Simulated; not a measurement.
# CH2OSZn: reading failed and doubtful runs

Aim: try 4 inputs for CH2OSZn as typed, read how each ends, and find what has to change.

Method: the settings change from run to run; program: unnamed code, Gaussian basis.

## Step 1: The molecule

An earlier PBE0-D4 in a triple-zeta def2 set relaxation fixed the geometry.

SMILES `C1[O][Zn][S]1`, 6 atoms, charge 0, spin multiplicity 1.

Atoms are counted from 1 here; the program's logs count them from 0.

Bond lengths: C1–O2 1.392 Å, C1–S4 1.904 Å, C1–H5 1.095 Å, C1–H6 1.095 Å, O2–Zn3 1.862 Å, Zn3–S4 2.179 Å. Angles: O2–C1–S4 112.7°, O2–C1–H5 111.6°, O2–C1–H6 111.6°, S4–C1–H5 104.9°, S4–C1–H6 104.9°, H5–C1–H6 110.8°, C1–O2–Zn3 91.6°, O2–Zn3–S4 85.7°, C1–S4–Zn3 70.1°.

## Step 2: Try 1

in.yaml reads:

```yaml
crystal:
  periodic: [false, false, false]
  atoms:
    - {symbol: C, position_ang: [-0.215038, 0.394253, -0.074396]}
    - {symbol: O, position_ang: [1.021330, 0.483506, 0.247048]}
    - {symbol: Zn, position_ang: [1.163455, -1.219782, 0.361299]}
    - {symbol: S, position_ang: [-0.775158, -1.263724, -0.147040]}
    - {symbol: H, position_ang: [-0.808265, 0.839031, 0.607941]}
    - {symbol: H, position_ang: [-0.386333, 0.766716, -0.994861]}
basis:
  gaussian: {orbitals: ANO-RCC-VTZP, fitting: {mean_field: cc-pVTZ-jkfit}, final_grid: {core_spheres: 20, valence_spheres: 16, degree: 47}, nuclear_model: gaussian}
magnetization: {spin_polarized: true, initial_magnetization: 0}
hamiltonian: {xc: {name: SPW92}}
output: {forces: true}
```

Launch:

```console
$ dft run in.yaml --threads 2 --pin off --events-out ev --progress --plain --max-ram 4352MiB
```

What it wrote:

```text
Functional definition: SPW92
  name "SPW92"
  cite "Dirac, Proc. Camb. Phil. Soc. 26, 376 (1930) doi:10.1017/S0305004100016108"
  cite "Slater, Phys. Rev. 81, 385 (1951) doi:10.1103/PhysRev.81.385"
  cite "Perdew & Wang, Phys. Rev. B 45, 13244 (1992) doi:10.1103/PhysRevB.45.13244"
  exchange = slater_x
  correlation = pw_c
Error: <dir> the basis set cc-pVTZ-JKFIT has no functions for Zn
```

Wall time 0.1 s (2 threads of AMD EPYC 7B13, shared host).

Diagnosis: Refused before any calculation. The fitting set named has no entry for an element of this molecule. Cure: leave the fitting key out, or name a set that covers all elements and suits the basis. Its coordinates are also moved off the relaxed structure.

## Step 3: Try 2

in.yaml reads:

```yaml
crystal:
  periodic: [false, false, false]
  atoms:
    - {symbol: C, position_ang: [-0.233737, 0.428536, -0.080865]}
    - {symbol: O, position_ang: [1.110141, 0.525550, 0.268531]}
    - {symbol: Zn, position_ang: [1.264625, -1.325850, 0.392717]}
    - {symbol: S, position_ang: [-0.842563, -1.373613, -0.159826]}
    - {symbol: H, position_ang: [-0.878549, 0.911990, 0.660805]}
    - {symbol: H, position_ang: [-0.419927, 0.833386, -1.081371]}
basis:
  gaussian: {orbitals: def2-mTZVP, fitting: {mean_field: def2-universal-jkfit}, point_charges: [{charge: -1.00, position_ang: [4.681, -0.004, 0.173]}]}
magnetization: {spin_polarized: true, initial_magnetization: 1}
hamiltonian: {xc: {name: wB97X}}
output: {forces: true}
```

Same command.

What it wrote:

```text
Error: a molecule whose nuclei and cores have a total charge of 62 cannot have a net charge of 0 together with 1 unpaired electrons
```

It took 0.05 s on 2 threads of AMD EPYC 7B13, shared host.

What is wrong: Refused before any calculation. The number of unpaired electrons doesn't fit the electron count. 

## Step 4: Try 3

in.yaml reads:

```yaml
crystal:
  periodic: [false, false, false]
  atoms:
    - {symbol: C, position_ang: [-0.233737, 0.428536, -0.080865]}
    - {symbol: O, position_ang: [1.110141, 0.525550, 0.268531]}
    - {symbol: Zn, position_ang: [1.264625, -1.325850, 0.392717]}
    - {symbol: S, position_ang: [-0.842563, -1.373613, -0.159826]}
    - {symbol: H, position_ang: [-0.878549, 0.911990, 0.660805]}
    - {symbol: H, position_ang: [-0.419927, 0.833386, -1.081371]}
basis:
  gaussian: {orbitals: pcseg-2}
magnetization: {spin_polarized: true, initial_magnetization: 0}
hamiltonian: {xc: {name: wB97X-D}}
correlation: {electrons: outside_noble_gas}
```

The command is unchanged.

What it wrote:

```text
Error: YAML parse error: error: line 13 column 19: hamiltonian.xc: no functional is named "wB97X-D"; the names, which are not case-sensitive, are SVWN5, SPW92, PBE, PBE0, PBEsol, revPBE, revPBE0, RPBE, rPW86-PBE, HSE06, wPBEh, LC-wPBE, HISS, HF, BLYP, B3LYP, B3LYP5, BHLYP, CAM-B3LYP, r2SCAN, r2SCANh, r2SCAN0, r2SCAN50, B97, wB97, wB97X, wB97X-V, B97M-V, wB97M-V, B2PLYP, B2GP-PLYP, PBE0-DH, PBE-QIDH
  --> <input>:13:19
   |
11 |   gaussian: {orbitals: pcseg-2}
12 | magnetization: {spin_polarized: true, initial_magnetization: 0}
13 | hamiltonian: {xc: {name: wB97X-D}}
   |                   ^ hamiltonian.xc: no functional is named "wB97X-D"; the names, which are not case-sensitive, are SVWN5, SPW92, PBE, PBE0, PBEsol, revPBE, revPBE0, RPBE, rPW86-PBE, HSE06, wPBEh, LC-wPBE, HISS, HF, BLYP, B3LYP, B3LYP5, BHLYP, CAM-B3LYP, r2SCAN, r2SCANh, r2SCAN0, r2SCAN50, B97, wB97, wB97X, wB97X-V, B97M-V, wB97M-V, B2PLYP, B2GP-PLYP, PBE0-DH, PBE-QIDH
14 | correlation: {electrons: outside_noble_gas}
   |
```

Run time: 0.05 s. Hardware: 2 threads of AMD EPYC 7B13, shared host.

Diagnosis: The program refused the input. The method's name isn't one that the program takes here. To mend it, name a functional that the program knows.

## Step 5: Try 4

in.yaml reads:

```yaml
crystal:
  periodic: [true, true, true]
  atoms:
    - {symbol: C, position_ang: [-0.233737, 0.428536, -0.080865]}
    - {symbol: O, position_ang: [1.110141, 0.525550, 0.268531]}
    - {symbol: Zn, position_ang: [1.264625, -1.325850, 0.392717]}
    - {symbol: S, position_ang: [-0.842563, -1.373613, -0.159826]}
    - {symbol: H, position_ang: [-0.878549, 0.911990, 0.660805]}
    - {symbol: H, position_ang: [-0.419927, 0.833386, -1.081371]}
basis:
  gaussian: {orbitals: pcseg-2, fitting: {mean_field: def2-universal-jkfit}}
magnetization: {spin_polarized: true, initial_magnetization: 2}
hamiltonian: {xc: {name: r2SCANh}, dispersion: d3bj}
output: {forces: true}
```

Launched as before.

What it wrote:

```text
Error: YAML parse error: error: line 2 column 3: crystal: missing field `lattice` (a structure is typed as `lattice` and `atoms`, a molecule's as `atoms` in Å alone, or read from a run's directory, `checkpoint`)
 --> <input>:2:3
  |
1 | crystal:
2 |   periodic: [true, true, true]
  |   ^ crystal: missing field `lattice` (a structure is typed as `lattice` and `atoms`, a molecule's as `atoms` in Å alone, or read from a run's directory, `checkpoint`)
3 |   atoms:
4 |     - {symbol: C, position_ang: [-0.233737, 0.428536, -0.080865]}
  |
```

It took 0.05 s on 2 threads of AMD EPYC 7B13, shared host.

Diagnosis: The program refused the input. The molecule is marked periodic without a cell. It also asks for charge 0 and multiplicity 3, another species or state than the molecule above. To mend it, set periodic to false, or give a lattice, and set charge and spin to those of the species named.

## Step 6: How the tries ended

| try | level | ended | cause | time |
| --- | --- | --- | --- | --- |
| 1 | SPW92/ANO-RCC-VTZP | refused | the fitting set named has no entry for an element of this molecule | 0.1 s |
| 2 | wB97X/def2-mTZVP | refused | the number of unpaired electrons doesn't fit the electron count | 0.05 s |
| 3 | wB97X-D/pcseg-2 | refused | the method's name isn't one that the program takes here | 0.05 s |
| 4 | r2SCANh/pcseg-2 | refused | the molecule is marked periodic without a cell | 0.05 s |

**Reading.** 4 refused. A refusal costs next to no computing time.
